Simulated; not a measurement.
# AsH₂ (doublet): one geometry, many settings at distance As1–H3 = 2.431 Å

Aim: run AsH₂ (doublet) at one geometry under a spread of methods and options, and see what each costs and gives.

Method: the settings change from run to run; program: unnamed code, Gaussian basis.

17 further runs of the same task are left out: 13 that didn't finish, 4 set aside as unsound or not needed. Runs told in other sessions of the task aren't counted.

### 1 The system

The geometry derives from a PBE0/def2-TZVP stationary point (not a proven minimum). One bond is set to the value named and the two fragments are kept rigid. No spin-orbit coupling is included. The filled d shell of As may be among the frozen orbitals whatever the setting's name suggests.

3 atoms, charge 0, spin multiplicity 2.

Atoms are counted from 1 here; the program's logs count them from 0.

Bond lengths: As1–H2 1.526 Å.

As a file:

```
atom   x (Å)    y (Å)    z (Å)
 As1  0.0000  -0.0364  -0.0084
  H2  0.0000   1.0362  -1.0943
  H3  0.0000   1.6719   1.7211
```

### 2 HF (ROHF)/6-31G

Input file in.yaml:

```yaml
crystal:
  periodic: [false, false, false]
  atoms:
    - {symbol: As, position_ang: [0.000000, -0.036433, -0.008432]}
    - {symbol: H, position_ang: [0.000000, 1.036172, -1.094327]}
    - {symbol: H, position_ang: [0.000000, 1.671912, 1.721111]}
basis:
  gaussian: {orbitals: 6-31G}
magnetization: {spin_polarized: false, initial_magnetization: 1}
hamiltonian: {xc: hf}
output: {orbitals: {seedname: orbitals}}
```

The run is started by

```bash
> dft run in.yaml --threads 1 --pin off --events-out ev --progress --plain --max-ram 2393MiB
```

The log of the run:

```text
Functional definition: HF
  name "HF"
  cite "Fock, Z. Phys. 61, 126 (1930) doi:10.1007/BF01340294"
  parent pbe
  exchange = exact_x
  correlation = 0
318 factors; integrals over basis functions are off by at most 5.6e-4 eV
mean field evaluation 1: about -60814.0059 eV, gradient 5.8e0 eV
mean field evaluation 2: about -60814.0200 eV, gradient 5.9e0 eV
mean field evaluation 4: about -60814.2585 eV, gradient 1.0e0 eV
mean field evaluation 8: about -60814.2619 eV, gradient 5.8e-4 eV
mean field evaluation 16: about -60814.2619 eV, gradient 7.7e-6 eV
mean field -60814.26190571 eV, -2234.8829036475 hartree, gradient 7.7e-6 eV, S^2 0.750000; 0 other end points of the search recorded, 0 dependent functions left out
reference -60814.26190571 eV, -2234.8829036475 hartree; 18, 17 occupied and 15, 16 virtual orbitals, 318 factors
Total energy: -60814.26190571 eV, -2234.8829036475 hartree
```

Wall time 0.24 s (1 thread of Arm Neoverse V2, shared host).

### 3 NEVPT2(3,7)/cc-pVDZ

in.yaml: that of step 2 with these lines changed.

```diff
@@ -7,5 +7,4 @@
 basis:
-  gaussian: {orbitals: 6-31G}
+  gaussian: {orbitals: cc-pVDZ, point_charges: [{charge: 1.00, position_ang: [2.612, -0.980, 0.996]}]}
 magnetization: {spin_polarized: false, initial_magnetization: 1}
-hamiltonian: {xc: hf}
-output: {orbitals: {seedname: orbitals}}
+correlation: {method: sc_nevpt2, electrons: outside_noble_gas, active_space: {window: {electrons: 3, orbitals: 7}}}
```

Launched as before.

The log of the run:

```text
Functional definition: HF
  name "HF"
  cite "Fock, Z. Phys. 61, 126 (1930) doi:10.1007/BF01340294"
  parent pbe
  exchange = exact_x
  correlation = 0
417 factors; integrals over basis functions are off by at most 8.4e-4 eV
mean field evaluation 1: about -60823.0634 eV, gradient 6.8e0 eV
mean field evaluation 2: about -60823.0662 eV, gradient 6.8e0 eV
mean field evaluation 4: about -60823.3691 eV, gradient 5.6e-1 eV
mean field evaluation 8: about -60823.3729 eV, gradient 1.6e-3 eV
mean field evaluation 16: about -60822.8429 eV, gradient 4.9e-2 eV
mean field -60823.37285904 eV, -2235.2177250070 hartree, gradient 2.6e-6 eV, S^2 0.750000; 4 other end points of the search recorded, 0 dependent functions left out
reference -60823.37285904 eV, -2235.2177250070 hartree; 18, 17 occupied and 19, 20 virtual orbitals, 417 factors
state -60824.98664041 eV, -2235.2770303785 hartree
state -60824.98664041 eV, -2235.2770303785 hartree; corrected -60827.03326887 eV, -2235.3522425869 hartree
Total energy: -60827.03326887 eV, -2235.3522425869 hartree
```

It took 2.3 s on 1 thread of Arm Neoverse V2, shared host.

From the report: 147 determinants; active occupations 1.73, 1.00, 0.26, 0.00, 0.00, 0.00, 0.00.

### 4 CASCI(3,5)/6-31G

Input file in.yaml:

```yaml
crystal:
  periodic: [false, false, false]
  atoms:
    - {symbol: As, position_ang: [0.000000, -0.036433, -0.008432]}
    - {symbol: H, position_ang: [0.000000, 1.036172, -1.094327]}
    - {symbol: H, position_ang: [0.000000, 1.671912, 1.721111]}
basis:
  gaussian: {orbitals: 6-31G}
magnetization: {spin_polarized: false, initial_magnetization: 1}
correlation: {active_space: {window: {electrons: 3, orbitals: 5}, fixed_orbitals: true, states: [{multiplicity: 2, weights: [0.5, 1]}]}}
```

Launched as before.

The log of the run:

```text
Functional definition: HF
  name "HF"
  cite "Fock, Z. Phys. 61, 126 (1930) doi:10.1007/BF01340294"
  parent pbe
  exchange = exact_x
  correlation = 0
515 factors; integrals over basis functions are off by at most 8.1e-8 eV
mean field evaluation 1: about -60814.0236 eV, gradient 5.8e0 eV
mean field evaluation 2: about -60814.0232 eV, gradient 5.8e0 eV
mean field evaluation 4: about -60814.2589 eV, gradient 9.9e-1 eV
mean field evaluation 8: about -60814.2620 eV, gradient 6.7e-4 eV
mean field evaluation 16: about -60813.1784 eV, gradient 2.6e-5 eV
mean field -60814.26200530 eV, -2234.8829073073 hartree, gradient 3.3e-6 eV, S^2 0.750000; 1 other end points of the search recorded, 0 dependent functions left out
reference -60814.26200530 eV, -2234.8829073073 hartree; 18, 17 occupied and 15, 16 virtual orbitals, 515 factors
state -60815.39712505 eV, -2234.9246221888 hartree
state -60813.19655260 eV, -2234.8437526429 hartree
Total energy: -60813.93007675 eV, -2234.8707091582 hartree
```

It took 0.39 s on 1 thread of Arm Neoverse V2, shared host.


### 5 CCSD(T) on ROHF/cc-pVDZ

Input file in.yaml:

```yaml
crystal:
  periodic: [false, false, false]
  atoms:
    - {symbol: As, position_ang: [0.000000, -0.036433, -0.008432]}
    - {symbol: H, position_ang: [0.000000, 1.036172, -1.094327]}
    - {symbol: H, position_ang: [0.000000, 1.671912, 1.721111]}
basis:
  gaussian: {orbitals: cc-pVDZ}
magnetization: {spin_polarized: false, initial_magnetization: 1}
correlation: {method: ccsd_t, electrons: valence}
```

Launched as before.

The log of the run, shortened:

```text
Functional definition: HF
  name "HF"
  cite "Fock, Z. Phys. 61, 126 (1930) doi:10.1007/BF01340294"
  parent pbe
[...]
417 factors; integrals over basis functions are off by at most 1.0e-3 eV
[...]
mean field -60823.05088065 eV, -2235.2058925192 hartree, gradient 2.4e-6 eV, S^2 0.750000; 2 other end points of the search recorded, 0 dependent functions left out
[...]
determinant -60823.05088065 eV, -2235.2058925192 hartree, with singles and doubles -60827.53403057 eV, -2235.3706452401 hartree
determinant -60821.87765934 eV, -2235.1627774313 hartree, with singles and doubles -60825.42401332 eV, -2235.2931035362 hartree
determinant -60821.53672283 eV, -2235.1502482458 hartree, with singles and doubles -60825.24075495 eV, -2235.2863689154 hartree
determinant -60822.86032298 eV, -2235.1988896542 hartree, with singles and doubles -60827.52969209 eV, -2235.3704858038 hartree
determinant -60822.86032298 eV, -2235.1988896542 hartree, with singles and doubles -60827.53199185 eV, -2235.3705703184 hartree
determinant -60823.05088065 eV, -2235.2058925192 hartree, with singles and doubles -60827.53528687 eV, -2235.3706914082 hartree
unrestricted determinant -60824.05966428 eV, -2235.2429646340 hartree, S^2 1.5013
9 core orbitals not correlated: weight in the atoms' cores, before any rotation towards them, 1.000 or more for the frozen orbitals, at most 0.000 for the correlated occupied ones
reference -60823.05088065 eV, -2235.2058925192 hartree; 9, 8 occupied and 19, 20 virtual orbitals, 417 factors
second order -3.39339830 eV of doubles, -0.06843967 eV of singles
cycle   1  -4.48440562 eV  change    6.0e-7 eV  update   4.0e-6
perturbative correction -0.17834155 eV, -0.0065539311 hartree
Total energy: -60827.71362782 eV, -2235.3772453172 hartree
```

It took 3.3 s on 1 thread of Arm Neoverse V2, shared host.

From the report: correlation -4.6627 eV; T1 0.030; largest double amplitude 0.29.

### 6 CCSD(T) on ROHF/6-31G

in.yaml: that of step 5 with these lines changed.

```diff
@@ -7,4 +7,5 @@
 basis:
-  gaussian: {orbitals: cc-pVDZ}
+  gaussian: {orbitals: 6-31G}
 magnetization: {spin_polarized: false, initial_magnetization: 1}
-correlation: {method: ccsd_t, electrons: valence}
+correlation: {method: ccsd_t, electrons: outside_noble_gas}
+output: {forces: true}
```

The command is unchanged.

The log of the run, shortened:

```text
Functional definition: HF
  name "HF"
  cite "Fock, Z. Phys. 61, 126 (1930) doi:10.1007/BF01340294"
  parent pbe
[...]
318 factors; integrals over basis functions are off by at most 5.6e-4 eV
[...]
mean field -60814.26190571 eV, -2234.8829036475 hartree, gradient 1.9e-6 eV, S^2 0.750000; 2 other end points of the search recorded, 0 dependent functions left out
[...]
determinant -60814.26190571 eV, -2234.8829036475 hartree, with singles and doubles -60816.94482820 eV, -2234.9814992306 hartree
determinant -60813.17830960 eV, -2234.8430822252 hartree, with singles and doubles -60814.76078452 eV, -2234.9012371058 hartree
determinant -60812.79789028 eV, -2234.8291020729 hartree, with singles and doubles -60814.46270590 eV, -2234.8902829185 hartree
determinant -60814.10337917 eV, -2234.8770779047 hartree, with singles and doubles -60816.95049333 eV, -2234.9817074203 hartree
[...]
unrestricted determinant -60815.26955019 eV, -2234.9199338991 hartree, S^2 1.4966
14 core orbitals not correlated: weight in the atoms' cores, before any rotation towards them, 1.000 or more for the frozen orbitals, at most 0.000 for the correlated occupied ones
reference -60814.26190571 eV, -2234.8829036475 hartree; 4, 3 occupied and 15, 16 virtual orbitals, 318 factors
second order -1.69724698 eV of doubles, -0.02271800 eV of singles
cycle   1  -2.70222879 eV  change    1.4e-6 eV  update   1.3e-6
cycle   2  -2.70222704 eV  change    1.7e-6 eV  update   7.8e-7
perturbative correction -0.05002632 eV, -0.0018384334 hartree
[...]
Total energy: -60817.01415907 eV, -2234.9840470930 hartree
Atom 0 at     0.000000    -0.036433    -0.008432 Å, force     0.000000     0.634536     1.690816 eV/Å
Atom 1 at     0.000000     1.036172    -1.094327 Å, force    -0.000000     0.534656    -0.449472 eV/Å
Atom 2 at     0.000000     1.671912     1.721111 Å, force    -0.000000    -1.169192    -1.241344 eV/Å
Dipole moment:     0.000000     0.006569    -0.171452 e Å
```

Wall time 1.8 s (1 thread of Arm Neoverse V2, shared host).

From the report: correlation -2.7523 eV; T1 0.043; largest double amplitude 0.33.

### 7 MRCISD+Q(relaxed)(9,6)/STO-3G

in.yaml: that of step 6 with these lines changed.

```diff
@@ -7,5 +7,4 @@
 basis:
-  gaussian: {orbitals: 6-31G}
+  gaussian: {orbitals: STO-3G}
 magnetization: {spin_polarized: false, initial_magnetization: 1}
-correlation: {method: ccsd_t, electrons: outside_noble_gas}
-output: {forces: true}
+correlation: {method: fic_mrcisd_q_relaxed, electrons: valence, active_space: {window: {electrons: 9, orbitals: 6}}}
```

Same command.

The log of the run, shortened:

```text
Functional definition: HF
  name "HF"
  cite "Fock, Z. Phys. 61, 126 (1930) doi:10.1007/BF01340294"
  parent pbe
[...]
198 factors; integrals over basis functions are off by at most 1.3e-5 eV
[...]
mean field -60143.48061950 eV, -2210.2321460513 hartree, gradient 4.5e-6 eV, S^2 0.750000; 8 other end points of the search recorded, 0 dependent functions left out
reference -60143.48061950 eV, -2210.2321460513 hartree; 18, 17 occupied and 2, 3 virtual orbitals, 198 factors
state -60145.92800718 eV, -2210.3220858895 hartree
contracted CI cycle   1: correlation 0.00000000 eV, 0.0000000000 hartree, residual 4.46e0 eV
contracted CI cycle   2: correlation -0.61636386 eV, -0.0226509542 hartree, residual 1.05e0 eV
contracted CI cycle   3: correlation -0.64989702 eV, -0.0238832748 hartree, residual 3.61e-1 eV
contracted CI cycle   4: correlation -0.65242019 eV, -0.0239759996 hartree, residual 1.02e-1 eV
contracted CI cycle   5: correlation -0.65267800 eV, -0.0239854740 hartree, residual 4.08e-2 eV
contracted CI cycle   6: correlation -0.65271748 eV, -0.0239869249 hartree, residual 1.45e-2 eV
contracted CI cycle   7: correlation -0.65272305 eV, -0.0239871296 hartree, residual 5.93e-3 eV
contracted CI cycle   8: correlation -0.65272420 eV, -0.0239871720 hartree, residual 2.61e-3 eV
contracted CI cycle   9: correlation -0.65272440 eV, -0.0239871792 hartree, residual 1.13e-3 eV
state -60145.92800718 eV, -2210.3220858895 hartree; corrected -60146.59581628 eV, -2210.3466274213 hartree
WARN: 2 active orbitals are nearly empty or full. The corrections depend on them more than the energy does, and are more stable in an active space without them
Total energy: -60146.59581628 eV, -2210.3466274213 hartree
```

Wall time 1.5 s (1 thread of Arm Neoverse V2, shared host).

From the report: 46 determinants; active occupations 2.00, 2.00, 2.00, 1.62, 1.00, 0.38. The report marks this result as in doubt.

### 8 MP2 on UHF/6-31G

Input file in.yaml:

```yaml
crystal:
  periodic: [false, false, false]
  atoms:
    - {symbol: As, position_ang: [0.000000, -0.036433, -0.008432]}
    - {symbol: H, position_ang: [0.000000, 1.036172, -1.094327]}
    - {symbol: H, position_ang: [0.000000, 1.671912, 1.721111]}
basis:
  gaussian: {orbitals: 6-31G}
magnetization: {spin_polarized: true, initial_magnetization: 1}
hamiltonian: {pseudopotentials: {relativity: none}}
correlation: {method: mp2, electrons: valence}
```

Launched as before.

The log of the run:

```text
Functional definition: HF
  name "HF"
  cite "Fock, Z. Phys. 61, 126 (1930) doi:10.1007/BF01340294"
  parent pbe
  exchange = exact_x
  correlation = 0
318 factors; integrals over basis functions are off by at most 5.6e-4 eV
mean field evaluation 1: about -60814.0316 eV, gradient 4.6e0 eV
mean field evaluation 2: about -60814.0462 eV, gradient 4.7e0 eV
mean field evaluation 4: about -60814.3193 eV, gradient 1.1e0 eV
mean field evaluation 8: about -60814.2756 eV, gradient 1.4e-1 eV
mean field evaluation 16: about -60815.2696 eV, gradient 2.3e-6 eV
mean field evaluation 32: about -60814.1337 eV, gradient 4.5e0 eV
mean field -60815.26955019 eV, -2234.9199338991 hartree, gradient 2.3e-6 eV, S^2 1.496610; 4 other end points of the search recorded, 0 dependent functions left out
9 core orbitals not correlated: weight in the atoms' cores, before any rotation towards them, 1.000 or more for the frozen orbitals, at most 0.000 for the correlated occupied ones
reference -60815.26955019 eV, -2234.9199338991 hartree; 9, 8 occupied and 15, 16 virtual orbitals, 318 factors
second order -4.95920480 eV of doubles, -0.00000000 eV of singles
Total energy: -60820.22875498 eV, -2235.1021813139 hartree
```

Run time: 0.51 s. Hardware: 1 thread of Arm Neoverse V2, shared host.

From the report: ⟨S²⟩ of the determinant 1.497 (pure doublet: 0.75). The determinant of MP2 (⟨S²⟩ 1.50) is far from a pure spin state, so its energy mixes those of several spin states; that is harmless only where they are near-degenerate.

### 9 CASSCF(3,5)/6-31G

Input file in.yaml:

```yaml
crystal:
  periodic: [false, false, false]
  atoms:
    - {symbol: As, position_ang: [0.000000, -0.036433, -0.008432]}
    - {symbol: H, position_ang: [0.000000, 1.036172, -1.094327]}
    - {symbol: H, position_ang: [0.000000, 1.671912, 1.721111]}
basis:
  gaussian: {orbitals: 6-31G, fitting: {mean_field: def2-universal-jkfit}}
magnetization: {spin_polarized: false, initial_magnetization: 1}
correlation: {active_space: {window: {electrons: 3, orbitals: 5}}}
```

Launched as before.

The log of the run:

```text
Functional definition: HF
  name "HF"
  cite "Fock, Z. Phys. 61, 126 (1930) doi:10.1007/BF01340294"
  parent pbe
  exchange = exact_x
  correlation = 0
302 factors; integrals over basis functions are off by at most 1.7e-1 eV
mean field evaluation 1: about -60814.0212 eV, gradient 5.8e0 eV
mean field evaluation 2: about -60814.2384 eV, gradient 2.1e0 eV
mean field evaluation 4: about -60814.2592 eV, gradient 1.9e-1 eV
mean field evaluation 8: about -60811.6711 eV, gradient 9.9e0 eV
mean field -60814.25958231 eV, -2234.8828182641 hartree, gradient 4.8e-7 eV, S^2 0.750000; 1 other end points of the search recorded, 0 dependent functions left out
reference -60814.25958231 eV, -2234.8828182641 hartree; 18, 17 occupied and 15, 16 virtual orbitals, 302 factors
state -60815.75394212 eV, -2234.9377349742 hartree
Total energy: -60815.75394212 eV, -2234.9377349742 hartree
```

Wall time 1.5 s (1 thread of Arm Neoverse V2, shared host).

From the report: 50 determinants; active occupations 1.73, 1.00, 0.26, 0.00, 0.00.

### 10 BCCD(T) on ROHF/cc-pVDZ

Input file in.yaml:

```yaml
crystal:
  periodic: [false, false, false]
  atoms:
    - {symbol: As, position_ang: [0.000000, -0.036433, -0.008432]}
    - {symbol: H, position_ang: [0.000000, 1.036172, -1.094327]}
    - {symbol: H, position_ang: [0.000000, 1.671912, 1.721111]}
basis:
  gaussian: {orbitals: cc-pVDZ}
magnetization: {spin_polarized: false, initial_magnetization: 1}
correlation: {method: bccd_t, electrons: valence}
accuracy: high
output: {forces: true}
```

The command is unchanged.

The log of the run, shortened:

```text
Functional definition: HF
  name "HF"
  cite "Fock, Z. Phys. 61, 126 (1930) doi:10.1007/BF01340294"
  parent pbe
[...]
699 factors; integrals over basis functions are off by at most 4.5e-9 eV
[...]
mean field -60823.05090841 eV, -2235.2058935395 hartree, gradient 1.8e-8 eV, S^2 0.750000; 2 other end points of the search recorded, 0 dependent functions left out
[...]
determinant -60823.05090841 eV, -2235.2058935395 hartree, with singles and doubles -60827.53406996 eV, -2235.3706466877 hartree
determinant -60821.87770677 eV, -2235.1627791745 hartree, with singles and doubles -60825.42406399 eV, -2235.2931053983 hartree
determinant -60821.53677247 eV, -2235.1502500699 hartree, with singles and doubles -60825.24080746 eV, -2235.2863708451 hartree
determinant -60822.86035075 eV, -2235.1988906747 hartree, with singles and doubles -60827.52973415 eV, -2235.3704873494 hartree
[...]
unrestricted determinant -60824.05969722 eV, -2235.2429658444 hartree, S^2 1.5013
9 core orbitals not correlated: weight in the atoms' cores, before any rotation towards them, 1.000 or more for the frozen orbitals, at most 0.000 for the correlated occupied ones
reference -60823.05090841 eV, -2235.2058935395 hartree; 9, 8 occupied and 19, 20 virtual orbitals, 699 factors
second order -3.39344812 eV of doubles, -0.06843961 eV of singles
cycle   1  -4.49210896 eV  change   -7.7e-3 eV  update   2.4e-2
[...]
cycle  29  -4.48942785 eV  change    1.3e-9 eV  update   1.5e-9
perturbative correction -0.16462599 eV, -0.0060498936 hartree
[...]
Total energy: -60827.70496225 eV, -2235.3769268635 hartree
Atom 0 at     0.000000    -0.036433    -0.008432 Å, force    -0.000000     1.216683     1.537720 eV/Å
Atom 1 at     0.000000     1.036172    -1.094327 Å, force    -0.000000     0.170341    -0.067741 eV/Å
Atom 2 at     0.000000     1.671912     1.721111 Å, force     0.000000    -1.387024    -1.469979 eV/Å
Dipole moment:    -0.000000    -0.062175    -0.157721 e Å
```

Run time: 11 s. Hardware: 1 thread of Arm Neoverse V2, shared host.

From the report: correlation -4.6541 eV; largest double amplitude 0.27.

### 11 All runs side by side

 † marks a result that the program doubts.

```
                                      level         correlated  functions  energy (eV)    time
                            HF (ROHF)/6-31G                            33  -60814.2619  0.24 s
NEVPT2(3,7)/cc-pVDZ (beside a point charge)  outside noble gas         37  -60827.0333   2.3 s
  CASCI(3,5)/6-31G (mean of several states)                            33  -60813.9301  0.39 s
                    CCSD(T) on ROHF/cc-pVDZ            valence         37  -60827.7136   3.3 s
                      CCSD(T) on ROHF/6-31G  outside noble gas         33  -60817.0142   1.8 s
            MRCISD+Q(relaxed)(9,6)/STO-3G †            valence         20  -60146.5958   1.5 s
                           MP2 on UHF/6-31G            valence         33  -60820.2288  0.51 s
                          CASSCF(3,5)/6-31G                            33  -60815.7539   1.5 s
                    BCCD(T) on ROHF/cc-pVDZ            valence         37  -60827.7050    11 s
```

### 12 What came out

```
quantity                          value
    runs                              9
quickest        HF (ROHF)/6-31G, 0.24 s
 slowest  BCCD(T) on ROHF/cc-pVDZ, 11 s
```

What this shows: Total energies in different bases, with other cores or another treatment of relativity can't be set against each other. «valence» and «outside noble gas» are the program's key words; the logs give how many orbitals each freezes, and for Ga to Kr the 3d shell needn't follow the word's plain sense. BCCD(T) on ROHF/cc-pVDZ took 46 times as long as HF (ROHF)/6-31G; the jobs differ in more than the method.
